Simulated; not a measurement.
**HBr (singlet): the correlation ladder at distance Br1–H2 = 2.227 Å, cc-pVDZ**

How much of the correlation energy of HBr (singlet) does each wave-function method recover here?

Computed with an electronic-structure code, Gaussian basis. Level: cc-pVDZ, core rule «outside noble gas», up to 14 orbitals frozen.

The runs, in order: UHF; CCSD(T) on RHF; CCSD(T) on UHF; BCCD(T) on RHF; CISD; CCSDT(Q) on RHF; CCSDT(Q) on UHF; CISDTQ; CCSDTQ on RHF; CCSDTQ on UHF; CASSCF and MRCISD+Q, 2 electrons in 2 orbitals; CASSCF and NEVPT2, 2 electrons in 2 orbitals; CASSCF and MRCISD+Q, 8 electrons in 5 orbitals; CASSCF and NEVPT2, 8 electrons in 5 orbitals; Full CI.

16 further runs of the same task are left out: 13 that didn't finish, 3 set aside as unsound or not needed.

### Step 1. What is computed

The geometry derives from a PBE0/def2-TZVP stationary point (not a proven minimum). One bond is set to the value named and the two fragments are kept rigid. No spin-orbit coupling is included. The filled d shell of Br may be among the frozen orbitals whatever the setting's name suggests; the logs give the count.

2 atoms, charge 0, spin multiplicity 1.

Atoms are counted from 1 here; the program's logs count them from 0.

No contacts short enough for the rule that draws bonds.

In the tables R marks a restricted determinant and U an unrestricted one; 'pair' is the active space of 2 electrons in 2 orbitals; 'valence' is the active space of 8 electrons in 5 orbitals; energies count from the table's Hartree-Fock row.

### Step 2. UHF

Contents of in.yaml:

```yaml
crystal:
  periodic: [false, false, false]
  atoms:
    - {symbol: Br, position_ang: [0.000000, 0.000000, 0.000000]}
    - {symbol: H, position_ang: [0.000000, 0.000000, 2.227000]}
basis:
  gaussian: {orbitals: cc-pVDZ}
magnetization: {spin_polarized: true, initial_magnetization: 0}
hamiltonian: {xc: hf}
output: {orbitals: {seedname: orbitals}}
```

The run is started by

```
dft run in.yaml --threads 1 --pin off --events-out ev --progress --plain --max-ram 2393MiB
```

What it wrote:

```text
Functional definition: HF
  name "HF"
  cite "Fock, Z. Phys. 61, 126 (1930) doi:10.1007/BF01340294"
  parent pbe
  exchange = exact_x
  correlation = 0
359 factors; integrals over basis functions are off by at most 2.0e-3 eV
mean field evaluation 1: about -70009.5780 eV, gradient 9.3e0 eV
mean field evaluation 2: about -70009.5781 eV, gradient 9.3e0 eV
mean field evaluation 4: about -70010.8524 eV, gradient 1.3e0 eV
mean field evaluation 8: about -70010.8722 eV, gradient 7.9e-4 eV
mean field evaluation 16: about -70011.6641 eV, gradient 1.5e-2 eV
mean field evaluation 32: about -70011.1094 eV, gradient 4.1e0 eV
mean field evaluation 64: about -70010.8555 eV, gradient 7.3e-1 eV
mean field -70011.66405846 eV, -2572.8811985380 hartree, gradient 2.1e-5 eV, S^2 0.704916; 6 other end points of the search recorded, 0 dependent functions left out
reference -70011.66405846 eV, -2572.8811985380 hartree; 18, 18 occupied and 14, 14 virtual orbitals, 359 factors
Total energy: -70011.66405846 eV, -2572.8811985380 hartree
```

It took 0.66 s on 1 thread of Arm Neoverse V1, shared host.

From the report: ⟨S²⟩ of the determinant 0.705 (pure singlet: 0.00). The determinant is far from a pure spin state, so its energy mixes those of several spin states (harmless only where they are near-degenerate, as at dissociation).

The unrestricted solution breaks the spin symmetry, so the restricted determinant is unstable here.

### Step 3. CCSD(T) on RHF

Contents of in.yaml:

```yaml
crystal:
  periodic: [false, false, false]
  atoms:
    - {symbol: Br, position_ang: [0.000000, 0.000000, 0.000000]}
    - {symbol: H, position_ang: [0.000000, 0.000000, 2.227000]}
basis:
  gaussian: {orbitals: cc-pVDZ}
magnetization: {spin_polarized: false}
correlation: {method: ccsd_t, electrons: outside_noble_gas}
output: {forces: true}
```

Launched as before.

What it wrote, cut to the lines that bear on the results:

```text
Functional definition: HF
  name "HF"
  cite "Fock, Z. Phys. 61, 126 (1930) doi:10.1007/BF01340294"
  parent pbe
[...]
359 factors; integrals over basis functions are off by at most 2.0e-3 eV
[...]
mean field -70010.87223429 eV, -2572.8520995365 hartree, gradient 2.6e-6 eV, S^2 0.000000; 0 other end points of the search recorded, 0 dependent functions left out; unrestricted orbitals would lower it
14 core orbitals not correlated: weight in the atoms' cores, before any rotation towards them, 1.000 or more for the frozen orbitals, at most 0.000 for the correlated occupied ones
reference -70010.87223429 eV, -2572.8520995365 hartree; 4, 4 occupied and 14, 14 virtual orbitals, 359 factors
second order -3.75356201 eV of doubles, -0.00000000 eV of singles
cycle   1  -4.16327883 eV  change   -4.1e-1 eV  update   7.6e-2
[...]
cycle   9  -4.47690484 eV  change    5.1e-6 eV  update   2.5e-6
perturbative correction -0.13360975 eV, -0.0049100679 hartree
[...]
Total energy: -70015.48274888 eV, -2573.0215328226 hartree
Atom 0 at     0.000000     0.000000     0.000000 Å, force     0.000000     0.000000     2.759141 eV/Å
Atom 1 at     0.000000     0.000000     2.227000 Å, force     0.000000    -0.000000    -2.759141 eV/Å
Dipole moment:    -0.000000     0.000000     0.172527 e Å
```

Run time: 0.63 s. Hardware: 1 thread of Arm Neoverse V1, shared host.

From the report: correlation -4.6105 eV; T1 0.017; largest double amplitude 0.29.

### Step 4. CCSD(T) on UHF

Edit in.yaml of step 3 so:

```diff
@@ -7,3 +7,3 @@
   gaussian: {orbitals: cc-pVDZ}
-magnetization: {spin_polarized: false}
+magnetization: {spin_polarized: true, initial_magnetization: 0}
 correlation: {method: ccsd_t, electrons: outside_noble_gas}
```

Launched as before.

What it wrote, cut to the lines that bear on the results:

```text
Functional definition: HF
  name "HF"
  cite "Fock, Z. Phys. 61, 126 (1930) doi:10.1007/BF01340294"
  parent pbe
[...]
359 factors; integrals over basis functions are off by at most 2.0e-3 eV
[...]
mean field -70011.66405846 eV, -2572.8811985380 hartree, gradient 1.8e-6 eV, S^2 0.704916; 11 other end points of the search recorded, 0 dependent functions left out
determinant -70011.66405846 eV, -2572.8811985380 hartree, with singles and doubles -70015.28229132 eV, -2573.0141661432 hartree
determinant -70010.78045332 eV, -2572.8487266480 hartree, with singles and doubles -70013.80404469 eV, -2572.9598415813 hartree
determinant -70010.87223429 eV, -2572.8520995365 hartree, with singles and doubles -70015.34932634 eV, -2573.0166296347 hartree
14 core orbitals not correlated: weight in the atoms' cores, before any rotation towards them, 1.000 or more for the frozen orbitals, at most 0.000 for the correlated occupied ones
reference -70011.66405846 eV, -2572.8811985380 hartree; 4, 4 occupied and 14, 14 virtual orbitals, 359 factors
second order -2.75381314 eV of doubles, -0.00000000 eV of singles
cycle   1  -3.61655899 eV  change    1.7e-3 eV  update   3.4e-3
[...]
cycle  12  -3.62328659 eV  change    2.3e-7 eV  update   1.6e-7
perturbative correction -0.14301285 eV, -0.0052556255 hartree
[...]
Total energy: -70015.43035790 eV, -2573.0196074896 hartree
Atom 0 at     0.000000     0.000000     0.000000 Å, force     0.000000     0.000000     2.961508 eV/Å
Atom 1 at     0.000000     0.000000     2.227000 Å, force    -0.000000     0.000000    -2.961507 eV/Å
Dipole moment:    -0.000000    -0.000000     0.182044 e Å
```

It took 2.1 s on 1 thread of Arm Neoverse V1, shared host.

From the report: ⟨S²⟩ of the determinant 0.705 (pure singlet: 0.00); correlation -3.7663 eV; T1 0.091; largest double amplitude 0.33. The determinant is far from a pure spin state, so its energy mixes those of several spin states (harmless only where they are near-degenerate, as at dissociation).

### Step 5. BCCD(T) on RHF

Contents of in.yaml:

```yaml
crystal:
  periodic: [false, false, false]
  atoms:
    - {symbol: Br, position_ang: [0.000000, 0.000000, 0.000000]}
    - {symbol: H, position_ang: [0.000000, 0.000000, 2.227000]}
basis:
  gaussian: {orbitals: cc-pVDZ}
magnetization: {spin_polarized: false}
correlation: {method: bccd_t, electrons: outside_noble_gas}
```

The command is unchanged.

What it wrote, cut to the lines that bear on the results:

```text
Functional definition: HF
  name "HF"
  cite "Fock, Z. Phys. 61, 126 (1930) doi:10.1007/BF01340294"
  parent pbe
[...]
359 factors; integrals over basis functions are off by at most 2.0e-3 eV
[...]
mean field -70010.87223429 eV, -2572.8520995365 hartree, gradient 2.6e-6 eV, S^2 0.000000; 0 other end points of the search recorded, 0 dependent functions left out; unrestricted orbitals would lower it
14 core orbitals not correlated: weight in the atoms' cores, before any rotation towards them, 1.000 or more for the frozen orbitals, at most 0.000 for the correlated occupied ones
reference -70010.87223429 eV, -2572.8520995365 hartree; 4, 4 occupied and 14, 14 virtual orbitals, 359 factors
second order -3.75356201 eV of doubles, -0.00000000 eV of singles
cycle   1  -4.17760382 eV  change   -4.2e-1 eV  update   7.6e-2
[...]
cycle   9  -4.47433517 eV  change   -2.2e-6 eV  update   7.4e-6
perturbative correction -0.13498697 eV, -0.0049606796 hartree
Total energy: -70015.48155643 eV, -2573.0214890008 hartree
```

It took 0.51 s on 1 thread of Arm Neoverse V1, shared host.

From the report: correlation -4.6093 eV; largest double amplitude 0.29.

### Step 6. CISD

Contents of in.yaml:

```yaml
crystal:
  periodic: [false, false, false]
  atoms:
    - {symbol: Br, position_ang: [0.000000, 0.000000, 0.000000]}
    - {symbol: H, position_ang: [0.000000, 0.000000, 2.227000]}
basis:
  gaussian: {orbitals: cc-pVDZ}
correlation: {active_space: {ras: {orbitals: [4, 0, 14], electrons: 8, max_holes: 2, max_particles: 2}, fixed_orbitals: true}}
```

Same command.

What it wrote:

```text
Functional definition: HF
  name "HF"
  cite "Fock, Z. Phys. 61, 126 (1930) doi:10.1007/BF01340294"
  parent pbe
  exchange = exact_x
  correlation = 0
359 factors; integrals over basis functions are off by at most 2.0e-3 eV
mean field evaluation 1: about -70009.5780 eV, gradient 1.3e1 eV
mean field evaluation 2: about -70009.5781 eV, gradient 1.3e1 eV
mean field evaluation 4: about -70010.8524 eV, gradient 1.9e0 eV
mean field evaluation 8: about -70010.8722 eV, gradient 7.1e-6 eV
mean field -70010.87223429 eV, -2572.8520995365 hartree, gradient 2.6e-6 eV, S^2 0.000000; 0 other end points of the search recorded, 0 dependent functions left out
reference -70010.87223429 eV, -2572.8520995365 hartree; 18, 18 occupied and 14, 14 virtual orbitals, 359 factors
state -70015.06806253 eV, -2573.0062933802 hartree
Total energy: -70015.06806253 eV, -2573.0062933802 hartree
```

Wall time 0.48 s (1 thread of Arm Neoverse V1, shared host).

From the report: 1,175 determinants.

### Step 7. CCSDT(Q) on RHF

Contents of in.yaml:

```yaml
crystal:
  periodic: [false, false, false]
  atoms:
    - {symbol: Br, position_ang: [0.000000, 0.000000, 0.000000]}
    - {symbol: H, position_ang: [0.000000, 0.000000, 2.227000]}
basis:
  gaussian: {orbitals: cc-pVDZ}
magnetization: {spin_polarized: false}
correlation: {method: ccsdt_q, electrons: outside_noble_gas}
```

The command is unchanged.

What it wrote, cut to the lines that bear on the results:

```text
Functional definition: HF
  name "HF"
  cite "Fock, Z. Phys. 61, 126 (1930) doi:10.1007/BF01340294"
  parent pbe
[...]
569 factors; integrals over basis functions are off by at most 1.7e-7 eV
[...]
mean field -70010.87223776 eV, -2572.8520996640 hartree, gradient 5.8e-6 eV, S^2 0.000000; 0 other end points of the search recorded, 0 dependent functions left out; unrestricted orbitals would lower it
14 core orbitals not correlated: weight in the atoms' cores, before any rotation towards them, 1.000 or more for the frozen orbitals, at most 0.000 for the correlated occupied ones
reference -70010.87223776 eV, -2572.8520996640 hartree; 4, 4 occupied and 14, 14 virtual orbitals, 569 factors
second order -3.75359992 eV of doubles, -0.00000000 eV of singles
cycle   1  -4.16329681 eV  change   -4.1e-1 eV  update   8.1e-2
[...]
cycle  13  -4.62329149 eV  change   -7.7e-8 eV  update   1.6e-7
perturbative correction -0.01248185 eV, -0.0004586997 hartree
Total energy: -70015.50801110 eV, -2573.0224611922 hartree
```

Wall time 1 s (1 thread of Arm Neoverse V1, shared host).

From the report: correlation -4.6358 eV; T1 0.020; largest double amplitude 0.32.

### Step 8. CCSDT(Q) on UHF

Edit in.yaml of step 7 so:

```diff
@@ -7,3 +7,3 @@
   gaussian: {orbitals: cc-pVDZ}
-magnetization: {spin_polarized: false}
+magnetization: {spin_polarized: true, initial_magnetization: 0}
 correlation: {method: ccsdt_q, electrons: outside_noble_gas}
```

Launched as before.

What it wrote, cut to the lines that bear on the results:

```text
Functional definition: HF
  name "HF"
  cite "Fock, Z. Phys. 61, 126 (1930) doi:10.1007/BF01340294"
  parent pbe
[...]
569 factors; integrals over basis functions are off by at most 1.7e-7 eV
[...]
mean field -70011.66408200 eV, -2572.8811994031 hartree, gradient 8.9e-6 eV, S^2 0.704920; 14 other end points of the search recorded, 0 dependent functions left out
determinant -70011.66408200 eV, -2572.8811994031 hartree, with singles and doubles -70015.28231208 eV, -2573.0141669061 hartree
determinant -70010.78048887 eV, -2572.8487279545 hartree, with singles and doubles -70013.80407485 eV, -2572.9598426899 hartree
determinant -70010.87223776 eV, -2572.8520996640 hartree, with singles and doubles -70015.34934738 eV, -2573.0166304080 hartree
14 core orbitals not correlated: weight in the atoms' cores, before any rotation towards them, 1.000 or more for the frozen orbitals, at most 0.000 for the correlated occupied ones
reference -70011.66408200 eV, -2572.8811994031 hartree; 4, 4 occupied and 14, 14 virtual orbitals, 569 factors
second order -2.75381125 eV of doubles, -0.00000000 eV of singles
cycle   1  -3.08465800 eV  change   -3.3e-1 eV  update   5.5e-2
[...]
cycle  16  -3.82747211 eV  change   -6.0e-7 eV  update   3.1e-7
perturbative correction -0.01366843 eV, -0.0005023054 hartree
Total energy: -70015.50522253 eV, -2573.0223587142 hartree
```

Run time: 4.9 s. Hardware: 1 thread of Arm Neoverse V1, shared host.

From the report: ⟨S²⟩ of the determinant 0.705 (pure singlet: 0.00); correlation -3.8411 eV; T1 0.113; largest double amplitude 0.43. The determinant is far from a pure spin state, so its energy mixes those of several spin states (harmless only where they are near-degenerate, as at dissociation).

### Step 9. CISDTQ

Contents of in.yaml:

```yaml
crystal:
  periodic: [false, false, false]
  atoms:
    - {symbol: Br, position_ang: [0.000000, 0.000000, 0.000000]}
    - {symbol: H, position_ang: [0.000000, 0.000000, 2.227000]}
basis:
  gaussian: {orbitals: cc-pVDZ}
correlation: {active_space: {ras: {orbitals: [4, 0, 14], electrons: 8, max_holes: 4, max_particles: 4}, fixed_orbitals: true}}
```

The command is unchanged.

What it wrote:

```text
Functional definition: HF
  name "HF"
  cite "Fock, Z. Phys. 61, 126 (1930) doi:10.1007/BF01340294"
  parent pbe
  exchange = exact_x
  correlation = 0
359 factors; integrals over basis functions are off by at most 2.0e-3 eV
mean field evaluation 1: about -70009.5780 eV, gradient 1.3e1 eV
mean field evaluation 2: about -70009.5781 eV, gradient 1.3e1 eV
mean field evaluation 4: about -70010.8524 eV, gradient 1.9e0 eV
mean field evaluation 8: about -70010.8722 eV, gradient 7.1e-6 eV
mean field -70010.87223429 eV, -2572.8520995365 hartree, gradient 2.6e-6 eV, S^2 0.000000; 0 other end points of the search recorded, 0 dependent functions left out
reference -70010.87223429 eV, -2572.8520995365 hartree; 18, 18 occupied and 14, 14 virtual orbitals, 359 factors
state -70015.49578012 eV, -2573.0220117120 hartree
Total energy: -70015.49578012 eV, -2573.0220117120 hartree
```

Wall time 1.4 s (1 thread of Arm Neoverse V1, shared host).

From the report: 133,161 determinants.

### Step 10. CCSDTQ on RHF

Contents of in.yaml:

```yaml
crystal:
  periodic: [false, false, false]
  atoms:
    - {symbol: Br, position_ang: [0.000000, 0.000000, 0.000000]}
    - {symbol: H, position_ang: [0.000000, 0.000000, 2.227000]}
basis:
  gaussian: {orbitals: cc-pVDZ}
magnetization: {spin_polarized: false}
correlation: {method: ccsdtq, electrons: outside_noble_gas}
```

The command is unchanged.

What it wrote, cut to the lines that bear on the results:

```text
Functional definition: HF
  name "HF"
  cite "Fock, Z. Phys. 61, 126 (1930) doi:10.1007/BF01340294"
  parent pbe
[...]
569 factors; integrals over basis functions are off by at most 1.7e-7 eV
[...]
mean field -70010.87223776 eV, -2572.8520996640 hartree, gradient 5.8e-6 eV, S^2 0.000000; 0 other end points of the search recorded, 0 dependent functions left out; unrestricted orbitals would lower it
14 core orbitals not correlated: weight in the atoms' cores, before any rotation towards them, 1.000 or more for the frozen orbitals, at most 0.000 for the correlated occupied ones
reference -70010.87223776 eV, -2572.8520996640 hartree; 4, 4 occupied and 14, 14 virtual orbitals, 569 factors
second order -3.75359992 eV of doubles, -0.00000000 eV of singles
cycle   1  -4.16329617 eV  change   -4.1e-1 eV  update   8.1e-2
[...]
cycle  13  -4.63587484 eV  change    1.9e-7 eV  update   4.8e-7
Total energy: -70015.50811259 eV, -2573.0224649219 hartree
```

Wall time 3.9 s (1 thread of Arm Neoverse V1, shared host).

From the report: correlation -4.6359 eV; T1 0.020; largest double amplitude 0.32.

### Step 11. CCSDTQ on UHF

Edit in.yaml of step 10 so:

```diff
@@ -7,3 +7,3 @@
   gaussian: {orbitals: cc-pVDZ}
-magnetization: {spin_polarized: false}
+magnetization: {spin_polarized: true, initial_magnetization: 0}
 correlation: {method: ccsdtq, electrons: outside_noble_gas}
```

The command is unchanged.

What it wrote, cut to the lines that bear on the results:

```text
Functional definition: HF
  name "HF"
  cite "Fock, Z. Phys. 61, 126 (1930) doi:10.1007/BF01340294"
  parent pbe
[...]
569 factors; integrals over basis functions are off by at most 1.7e-7 eV
[...]
mean field -70011.66408200 eV, -2572.8811994031 hartree, gradient 8.9e-6 eV, S^2 0.704920; 14 other end points of the search recorded, 0 dependent functions left out
determinant -70011.66408200 eV, -2572.8811994031 hartree, with singles and doubles -70015.28231208 eV, -2573.0141669061 hartree
determinant -70010.78048887 eV, -2572.8487279545 hartree, with singles and doubles -70013.80407485 eV, -2572.9598426899 hartree
determinant -70010.87223776 eV, -2572.8520996640 hartree, with singles and doubles -70015.34934738 eV, -2573.0166304080 hartree
14 core orbitals not correlated: weight in the atoms' cores, before any rotation towards them, 1.000 or more for the frozen orbitals, at most 0.000 for the correlated occupied ones
reference -70011.66408200 eV, -2572.8811994031 hartree; 4, 4 occupied and 14, 14 virtual orbitals, 569 factors
second order -2.75381125 eV of doubles, -0.00000000 eV of singles
cycle   1  -3.08465800 eV  change   -3.3e-1 eV  update   5.5e-2
[...]
cycle  19  -3.84144462 eV  change   -3.0e-7 eV  update   1.5e-7
Total energy: -70015.50552661 eV, -2573.0223698889 hartree
```

It took 28 s on 1 thread of Arm Neoverse V1, shared host; peak memory 0.25 GiB.

From the report: ⟨S²⟩ of the determinant 0.705 (pure singlet: 0.00); correlation -3.8414 eV; T1 0.115; largest double amplitude 0.44. The determinant is far from a pure spin state, so its energy mixes those of several spin states (harmless only where they are near-degenerate, as at dissociation).

### Step 12. CASSCF and MRCISD+Q, 2 electrons in 2 orbitals

Contents of in.yaml:

```yaml
crystal:
  periodic: [false, false, false]
  atoms:
    - {symbol: Br, position_ang: [0.000000, 0.000000, 0.000000]}
    - {symbol: H, position_ang: [0.000000, 0.000000, 2.227000]}
basis:
  gaussian: {orbitals: cc-pVDZ}
correlation: {method: fic_mrcisd_q, electrons: outside_noble_gas, active_space: {window: {electrons: 2, orbitals: 2}}}
```

Same command.

What it wrote, cut to the lines that bear on the results:

```text
Functional definition: HF
  name "HF"
  cite "Fock, Z. Phys. 61, 126 (1930) doi:10.1007/BF01340294"
  parent pbe
[...]
359 factors; integrals over basis functions are off by at most 2.0e-3 eV
[...]
mean field -70010.87223429 eV, -2572.8520995365 hartree, gradient 2.6e-6 eV, S^2 0.000000; 0 other end points of the search recorded, 0 dependent functions left out; unrestricted orbitals would lower it
reference -70010.87223429 eV, -2572.8520995365 hartree; 18, 18 occupied and 14, 14 virtual orbitals, 359 factors
state -70012.33732875 eV, -2572.9059407649 hartree
contracted CI cycle   1: correlation 0.00000000 eV, 0.0000000000 hartree, residual 1.36e1 eV
contracted CI cycle   2: correlation -2.98671725 eV, -0.1097598344 hartree, residual 1.41e0 eV
contracted CI cycle   3: correlation -3.02663366 eV, -0.1112267353 hartree, residual 3.16e-1 eV
contracted CI cycle   4: correlation -3.02852195 eV, -0.1112961287 hartree, residual 8.28e-2 eV
[...]
contracted CI cycle   6: correlation -4.05059231 eV, -0.1488565218 hartree, residual 3.55e-2 eV
contracted CI cycle   7: correlation -4.05062572 eV, -0.1488577497 hartree, residual 1.31e-2 eV
contracted CI cycle   8: correlation -4.05062946 eV, -0.1488578872 hartree, residual 3.87e-3 eV
contracted CI cycle   9: correlation -4.05062972 eV, -0.1488578965 hartree, residual 8.92e-4 eV
contracted CI cycle  10: correlation -4.05062973 eV, -0.1488578971 hartree, residual 2.73e-4 eV
state -70011.04061222 eV, -2572.8582873114 hartree; corrected -70015.60191720 eV, -2573.0259121777 hartree
state -70011.04061222 eV, -2572.8582873114 hartree; corrected -70015.60191720 eV, -2573.0259121777 hartree
the orbitals are reached from a further start. From the first start the search ends at -70012.33731344 eV, -2572.9059402022 hartree
WARN: the results are in doubt because another end's mean lies 1.297 eV lower, and its corrected mean 0.080 eV higher
Total energy: -70015.60191720 eV, -2573.0259121777 hartree
In doubt: another end's mean lies 1.297 eV lower, and its corrected mean 0.080 eV higher
```

Run time: 1.1 s. Hardware: 1 thread of Arm Neoverse V1, shared host.

From the report: 2 determinants; active occupations 1.99, 0.01. Mind the lines of doubt at the end of the log.

(Part 1 of 2 ends here.)
